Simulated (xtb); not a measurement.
# CCl3F (trichlorofluoromethane) at GFN1-xTB

What is the electronic atomisation energy of CCl3F (trichlorofluoromethane) at GFN1-xTB? 

Program for the calculation: xtb 6.7.1 later snapshot.

6 further runs of the same task are left out: 6 set aside as unsound or not needed.

**The experiment to reproduce.**

NIST CCCBDB quotes, for the gas: dipole moment 0.45 D.

The runs below are set against these values where they give the same quantity.

### 1 The system as given

CCl3F has 5 atoms, charge 0, and is taken as a singlet. SMILES: `FC(Cl)(Cl)Cl`. Geometry: relaxed at PBE0-D4/def2-TZVP.

Bond lengths: F1–C2 1.333 Å, C2–Cl3 1.760 Å, C2–Cl4 1.760 Å, C2–Cl5 1.760 Å. Angles: F1–C2–Cl3 108.5°, F1–C2–Cl4 108.5°, F1–C2–Cl5 108.5°, Cl3–C2–Cl4 110.4°, Cl3–C2–Cl5 110.4°, Cl4–C2–Cl5 110.4°.

### 2 Energy and gradient at GFN1-xTB

The input, input.inp:

```
$chrg 0
$spin 0
$end
```

The input, input.xyz:

```xyz
5
start
F      0.911880    -0.820730     0.677360
C      0.044670    -0.040210     0.033190
Cl    -1.384510     0.157610     1.040990
Cl    -0.379970    -0.814480    -1.489160
Cl     0.807920     1.517810    -0.262390
```

Command:

```
xtb input.xyz --grad --json --input input.inp --gfn 1 > input.out 2> xtb.err
```

Standard output:

```text
* xtb version 6.7.1
[...]
          :  # basis functions                  38          :
[...]
          :  # electrons                        32          :
[...]
          :  Hamiltonian                  GFN1-xTB          :
[...]
          :  net charge                          0          :
          :  unpaired electrons                  0          :
[...]
   *** convergence criteria satisfied after 9 iterations ***
[...]
         ::                     SUMMARY                     ::
         :::::::::::::::::::::::::::::::::::::::::::::::::::::
         :: total energy             -20.001690716355 Eh    ::
         :: gradient norm              0.008448460270 Eh/a0 ::
         :: HOMO-LUMO gap              5.767155934381 eV    ::
         ::.................................................::
         :: SCC energy               -20.028837241953 Eh    ::
         :: -> electrostatic           0.030654496166 Eh    ::
         :: repulsion energy           0.029281512940 Eh    ::
         :: dispersion energy         -0.002134987342 Eh    ::
         :: halogen bond corr.         0.000000000000 Eh    ::
         :: add. restraining           0.000000000000 Eh    ::
         :: total charge               0.000000000000 e     ::
         :::::::::::::::::::::::::::::::::::::::::::::::::::::
[...]
        16        2.0000           -0.4764489             -12.9648 (HOMO)
        17                         -0.2645098              -7.1977 (LUMO)
[...]
     #   Z sym  total        # sym  WBO       # sym  WBO       # sym  WBO
 ---------------------------------------------------------------------------
     1   9      1.088 --     2      0.971
     2   6      3.858 --     1      0.971     3      0.963     5      0.963
                             4      0.963
     3  17      1.080 --     2      0.963
     4  17      1.080 --     2      0.963
     5  17      1.080 --     2      0.963
 ---------------------------------------------------------------------------
[...]
          | TOTAL ENERGY              -20.001690716355 Eh   |
          | GRADIENT NORM               0.008448460270 Eh/α |
          | HOMO-LUMO GAP               5.767155934381 eV   |
           -------------------------------------------------
[...]
```

Standard error:

```text
normal termination of xtb
```

Wall time 0.03 s (1 thread of Arm Neoverse N1, shared host).

### 3 The C atom: the energy at GFN1-xTB

The input, .CHRG:

```
0
```

The input, .UHF:

```
2
```

The input, struc.tmol:

```
$coord
      0.000000000000      0.000000000000      0.000000000000  c
$end
```

Run the same way, it converges to -1.73932 Eh (log not shown).

### 4 The Cl atom: the energy at GFN1-xTB

.CHRG is that of step 3.

The input, .UHF:

```
1
```

The input, struc.xyz:

```xyz
1
Cl
Cl     0.00000000     0.00000000     0.00000000
```

Run the same way, it converges to -4.16635 Eh (log not shown).

### 5 The F atom: the energy at GFN1-xTB

.CHRG is that of step 4.

.UHF is that of step 4.

The input, input.xyz:

```xyz
1

F      0.00000     0.00000     0.00000
```

Run the same way, it converges to -4.99694 Eh (log not shown).

### 6 Results

Level: GFN1-xTB.

| quantity | value |
| --- | --- |
| molecule: total energy | -20.00169 Eh |
| molecule: dipole moment | 0.53 D |
| molecule: HOMO energy | -12.96 eV |
| molecule: LUMO energy | -7.20 eV |
| molecule: HOMO–LUMO gap | 5.77 eV |
| molecule: dispersion energy | -5.61 kJ/mol |
| molecule: largest force on an atom | 0.388 eV/Å |
| C atom: total energy | -1.73932 Eh |
| C atom: dipole moment | 0.00 D |
| C atom: HOMO energy (partly filled) | -10.05 eV |
| C atom: LUMO energy | -10.05 eV |
| Cl atom: total energy | -4.16635 Eh |
| Cl atom: dipole moment | 0.00 D |
| Cl atom: HOMO energy (partly filled) | -12.88 eV |
| Cl atom: LUMO energy | -1.19 eV |
| F atom: total energy | -4.99694 Eh |
| F atom: dipole moment | 0.00 D |
| F atom: HOMO energy (partly filled) | -17.27 eV |
| electronic atomisation energy | 20.854 eV |

**Reading.** The method runs without spin polarisation, so open shells lack the exchange term that lowers high spin: such energies come out too high. The largest force (molecule) is 0.39 eV/Å: the shape isn't a stationary point for this species at this level. Taking the molecule apart into free atoms costs 20.85 eV (2012 kJ/mol), before zero-point energy and without spin-orbit coupling. Tight-binding and semi-empirical models aren't fitted to free atoms, so this value can be far from the true one. The measured dipole moment is 0.45 D (NIST CCCBDB); the computed value is 0.08 D (17 %) too high.
